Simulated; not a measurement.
# C: lattice vibrations and screening

Aim: for C, relax the cell, relax to small forces and stress and get the zone-centre modes.

Method: DFT r2SCAN+D3(BJ), scalar-relativistic, plane waves, PAW.

### Step 1. The structure to begin with

It takes space group R-3m (No. 166, trigonal). Conventional cell: a = 2.466 Å, b = 2.466 Å, c = 24.848 Å, α = 90.00°, β = 90.00°, γ = 120.00°. C (site symmetry 3m) is surrounded by 3 C at 1.42 Å.

Coordinates:

```xyz
4
Lattice="1.2332 0.7120 8.2826 -1.2332 0.7120 8.2826 0.0000 -1.4240 8.2826" Properties=species:S:1:pos:R:3 pbc="T T T"
C     0.0000    0.0000   22.6818
C     0.0000    0.0000    6.1163
C     0.0000    0.0000   18.7315
C     0.0000    0.0000    2.1661
```

Source of the structure: the Materials Project (structure only).

(A quick probe on a coarse mesh, which set the mesh and smearing, is not shown.)

### Step 3. The relaxation

Contents of input.yaml:

```yaml
crystal:
  lattice:
    - [1.2331880975, 0.7119814801, 8.2826151019]
    - [-1.2331880975, 0.7119814801, 8.2826151019]
    - [0.0, -1.4239629602, 8.2826151019]
  atoms:
    - { symbol: C, position: [0.91282692, 0.91282692, 0.91282692] }
    - { symbol: C, position: [0.24614994, 0.24614994, 0.24614994] }
    - { symbol: C, position: [0.75385006, 0.75385006, 0.75385006] }
    - { symbol: C, position: [0.08717308, 0.08717308, 0.08717308] }
basis:
  ecutwfc: 500
kpoints:
  mp_grid: { grid: [18, 18, 18] }
hamiltonian:
  xc: r2scan
  dispersion: d3bj
scf:
  occupations: { method: gaussian, width: 0.01 }
output:
  forces: true
  stress: true
  eigenvalues: true
relax:
  adjacent_minimum: "off"
  f_tol: 0.005
  max_steps: 80
  cell: { stress_tol: 0.05 }
```

Command:

```sh
> dft run input.yaml --threads 2 --pin off --max-ram 5120MiB --backend cpu --events-out ev --progress --plain --runs-dir out
```

Further runs follow: second relaxation; relaxing to 0.001 eV/Å; phonons at the zone centre; zone-centre modes, by finite displacements.

**Question.** What will these runs give? Wanted: relaxed cell; volume.

As calculated:

```
                   quantity                                                                        value
relaxed cell (conventional)  a = 2.455 Å, b = 2.455 Å, c = 20.743 Å, α = 90.00°, β = 90.00°, γ = 120.00°
       space group (0.01 Å)                                                               R-3m (No. 166)
                     volume                                                                 9.02 Å³/atom
```

The cell shrank by 17.3 % in volume on relaxing. 2 runs did not end normally (crashed), so the aim is met only in part. Forces and stress now meet the tight thresholds. No response run is part of this session.

**Sources of the measured values.**

Fullerene $\mathrm{C_{60}}$: measured properties of the molecular solid

The space group $R\bar{3}m$ belongs to the rhombohedral polymer of $\mathrm{C_{60}}$, but the values below describe unpolymerised molecules, whose pure solid is face-centred cubic at room temperature. The Raman pentagon-pinch mode shows this for the films in which it was measured, since in the polymer it lies roughly $60\ \mathrm{cm^{-1}}$ lower.

That mode, $A_g(2)$, was found at $1465\ \mathrm{cm^{-1}}$ in a 160 nm film on Si(100), with 514.5 nm excitation [3], and at $1468\ \mathrm{cm^{-1}}$ in a film between gold mirrors, where tuning the cavity enhanced it selectively [4]. Calibration or laser heating could account for the difference. The cavity spectra also gave the lowest $H_g$ mode at $270\ \mathrm{cm^{-1}}$ and the breathing mode $A_g(1)$ at $495\ \mathrm{cm^{-1}}$ [4]. All three were measured at room temperature. Anharmonicity places the observed pinch mode below its harmonic frequency, by roughly 1 to 2%.

Neutral $\mathrm{C_{60}}$ segregated within nominal $\mathrm{Na_2C_{60}}$ absorbs in the infrared at $1428\ \mathrm{cm^{-1}}$, the $T_{1u}(4)$ mode, at room temperature [2]. In the same material, a $^{13}\mathrm{C}$ NMR line at 143 ppm relative to TMS, which appeared with a repetition time of 250 s, was assigned to the neutral molecules [2].

The optical absorption edge of an unirradiated 230 nm film on quartz gave a gap of 1.97 eV; reported gaps run from about 1.5 eV in highly crystalline films to 2.3 eV in highly disordered ones [3]. Two-photon photoemission from a film on graphite gave a HOMO–LUMO separation of 2.9 eV, read from peak to peak for the outermost layer and dependent on the assignment of one peak to the LUMO of the neutral molecule [1]. The paper holds that it exceeds the bulk gap because surface molecules have fewer neighbours, but the bulk gap it cites was taken from thresholds, not peaks [1]; peak-to-peak separations from direct and inverse photoemission are larger, roughly 3.5 eV. The optical and transport gaps are different quantities: electron–hole attraction lowers the optical gap below the transport gap. Photoelectron spectroscopy put the HOMO onset 1.8 eV below the Fermi level on graphite [1].

The C 1s binding energy was 284.6 eV in air-exposed powder pressed into a pellet [5], and 285.0 eV for the fitted $sp^2$ component of a partly surface-oxidised powder [6]. Energy referencing and peak fitting may both contribute to the difference. In X-ray absorption by free-standing crystallites, the last $\pi^*$ peak lies at 288.5 eV, assigned to an $a_g$ orbital with the help of calculation [5].

Sources

[1] "Direct observation of photocarrier electron dynamics in C60 films on graphite by time-resolved two-photon photoemission" (2016, doi:10.1038/srep35853)
[2] "Phase segregation on the nanoscale in Na2C60" (2006, arXiv:cond-mat/0607245)
[3] "Swift Heavy Ion Induced Modification Studies of C60 Thin Films" (2002, arXiv:cond-mat/0207602)
[4] "Microcavity Enhanced Raman Spectroscopy of Fullerene C60 Bucky Balls" (2020, doi:10.3390/s20051470)
[5] "Spectromicroscopy of C60 and azafullerene C59N: Identifying surface adsorbed water" (2016, doi:10.1038/srep35605)
[6] "Fullerene Rosette: Two-Dimensional Interactive Nanoarchitectonics and Selective Vapor Sensing" (2022, doi:10.3390/ijms23105454)

Cost: 6 timed runs behind this (2 unconverged or failed) lasted 6 s to 6.8 min of wall time each (median 2.5 min), on 2 threads of Arm Neoverse N1. Of these: r2SCAN+D3(BJ) single point, 6 s; r2SCAN+D3(BJ) cell relaxation (3 runs), 94 s to 6.8 min each. Each time covers all that its run computed. The hosts were shared, so the times are rough. The program was a development build.
